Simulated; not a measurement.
**Molecular dynamics of TaTl₅VS₈, charge -1**

The input (input.yaml):

```yaml
crystal:
  lattice:
    - [7.756439, 0.0, 0.0]
    - [0.0, 7.756439, 0.0]
    - [0.0, 0.0, 7.756439]
  atoms:
    - { symbol: Ta, position: [0.06406296, 0.01343734, 0.03797523] }
    - { symbol: V, position: [0.56322433, 0.50862721, 0.52389497], spin: 1.5 }
    - { symbol: Tl, position: [-0.10104493, -0.00315309, 0.52351312] }
    - { symbol: Tl, position: [0.18703027, 0.46705161, -0.00480625] }
    - { symbol: Tl, position: [0.52086632, 0.05679418, 0.42117684] }
    - { symbol: Tl, position: [0.10634761, 0.43864282, 0.49935923] }
    - { symbol: Tl, position: [0.61734943, 0.02584927, -0.0116012] }
    - { symbol: S, position: [0.44974507, 0.28951319, 0.67320043] }
    - { symbol: S, position: [0.91495647, 0.74839839, 0.08379354] }
    - { symbol: S, position: [0.34982478, 0.70235488, 0.50083743] }
    - { symbol: S, position: [0.97517939, 0.22131522, 0.87331608] }
    - { symbol: S, position: [0.29701932, 0.91038203, 0.87382715] }
    - { symbol: S, position: [0.67642476, 0.35130473, 0.27024194] }
    - { symbol: S, position: [0.7967221, 0.63336612, 0.64950468] }
    - { symbol: S, position: [0.15833323, 0.14826221, 0.28425559] }
magnetization:
  spin_polarized: true
total_charge: -1
basis:
  ecutwfc: 420.0
kpoints:
  mp_grid: { grid: [1, 1, 1] }
hamiltonian:
  xc: pbe
scf:
  occupations: { method: fermi_dirac, width: 0.05 }
  lower_state_search: "off"
md:
  timestep: 2
  n_steps: 210
  ensemble: nve
  temperature: 1920.0
  initial_velocities: maxwell_boltzmann
  seed: 753695
```

Run as:

```bash
$ dft run input.yaml --threads 1 --pin off --max-ram 3072MiB --backend cpu --events-out ev --progress --plain --runs-dir out
```

It goes on from the last frame of an earlier run, with new velocities.

Output, in part (warnings, step lines):

```
WARN: the starting moments were not kept: the SCF closed with an absolute magnetisation of 3.2e-5 μB, where they sum to 1.5 μB in size (1 site). That is at most 0.1 of that sum. Measured as dr2_m measures the in/out step, that magnetisation stands 8.6e-11 eV from none, at or under the dr2_threshold …
md step     0: t =     0.00 fs  T =  1920.0 K  F+E_penalty+E_count = -77284.24204518 eV  E_kin = 3.474509 eV  conserved = -77280.76753641 eV  (20 SCF iters)
md step     1: t =     2.00 fs  T =  1962.8 K  F+E_penalty+E_count = -77284.31974487 eV  E_kin = 3.552043 eV  conserved = -77280.76770149 eV  (11 SCF iters)
md step     2: t =     4.00 fs  T =  1998.3 K  F+E_penalty+E_count = -77284.38390573 eV  E_kin = 3.616224 eV  conserved = -77280.76768151 eV  (11 SCF iters)
md step     3: t =     6.00 fs  T =  2025.9 K  F+E_penalty+E_count = -77284.43379025 eV  E_kin = 3.666229 eV  conserved = -77280.76756103 eV  (11 SCF iters)
md step     4: t =     8.00 fs  T =  2046.3 K  F+E_penalty+E_count = -77284.47044912 eV  E_kin = 3.703022 eV  conserved = -77280.76742711 eV  (11 SCF iters)
md step     5: t =    10.00 fs  T =  2060.1 K  F+E_penalty+E_count = -77284.49542131 eV  E_kin = 3.728064 eV  conserved = -77280.76735759 eV  (11 SCF iters)
md step     6: t =    12.00 fs  T =  2067.9 K  F+E_penalty+E_count = -77284.50960961 eV  E_kin = 3.742202 eV  conserved = -77280.76740787 eV  (10 SCF iters)
md step     7: t =    14.00 fs  T =  2069.4 K  F+E_penalty+E_count = -77284.51248424 eV  E_kin = 3.744883 eV  conserved = -77280.76760138 eV  (10 SCF iters)
[... lines left out ...]
md step   210: t =   420.00 fs  T =  1799.9 K  F+E_penalty+E_count = -77284.02458121 eV  E_kin = 3.257104 eV  conserved = -77280.76747755 eV  (9 SCF iters)
```

The steps, from the saved trajectory:

```tsv
time (fs)	T (K)	potential energy less start (eV)	conserved less start (meV/atom)
0.0	1920	0.000	0.00
14.0	2069	-0.270	0.00
28.0	1808	0.205	0.09
42.0	1988	-0.124	-0.07
56.0	2152	-0.419	0.09
70.0	2063	-0.260	-0.07
84.0	1617	0.552	0.25
98.0	2115	-0.353	-0.06
112.0	2501	-1.050	0.07
126.0	2502	-1.055	-0.13
140.0	2187	-0.484	-0.02
154.0	2034	-0.204	0.09
168.0	1826	0.170	0.02
182.0	1844	0.140	0.12
196.0	2224	-0.552	-0.20
210.0	1585	0.611	0.28
224.0	1665	0.462	0.05
238.0	2036	-0.212	-0.06
252.0	1869	0.093	0.08
266.0	1867	0.096	-0.06
280.0	1574	0.627	0.08
294.0	1252	1.208	-0.04
308.0	1132	1.428	0.16
322.0	1456	0.840	0.06
336.0	1589	0.597	-0.09
350.0	1307	1.112	0.20
364.0	1633	0.520	-0.02
378.0	1547	0.674	-0.07
392.0	1175	1.353	0.33
406.0	1843	0.137	-0.11
420.0	1800	0.217	0.00
```

All steps were run. The conserved energy stayed within 0.36 meV per atom of its start (net change 0.0039 meV per atom), so the integration is sound. A run of 0.42 ps of so small a system gives no equilibrium averages. No Hubbard correction was used and the magnetic state wasn't searched. Limits of this set-up: coarse k mesh, charged cell in a uniform background, uncorrected.

Mean squared displacements from the first frame to the last, about the centre of mass: Ta 0.25 Å², V 0.77 Å², Tl 1.38 Å², S 1.71 Å².

Last frame:

```xyz
15
Lattice="7.7564 0.0000 0.0000 0.0000 7.7564 0.0000 0.0000 0.0000 7.7564" Properties=species:S:1:pos:R:3
Ta 0.309 -0.061 -0.134
V 4.563 3.214 3.614
Tl 0.309 -0.238 3.796
Tl 1.934 3.749 0.142
Tl 3.864 -0.495 4.589
Tl 0.607 4.246 3.350
Tl 3.909 1.123 0.047
S 2.708 2.946 5.231
S 6.055 6.782 0.208
S 4.015 4.892 2.559
S 7.565 1.937 6.964
S 1.335 6.280 5.988
S 5.436 1.498 2.704
S 5.989 3.997 5.049
S 1.541 0.092 1.653
```

Run time: 19 min on 1 thread of AMD EPYC 7B13 (Zen 3) (shared host), peak memory 0.71 GiB.
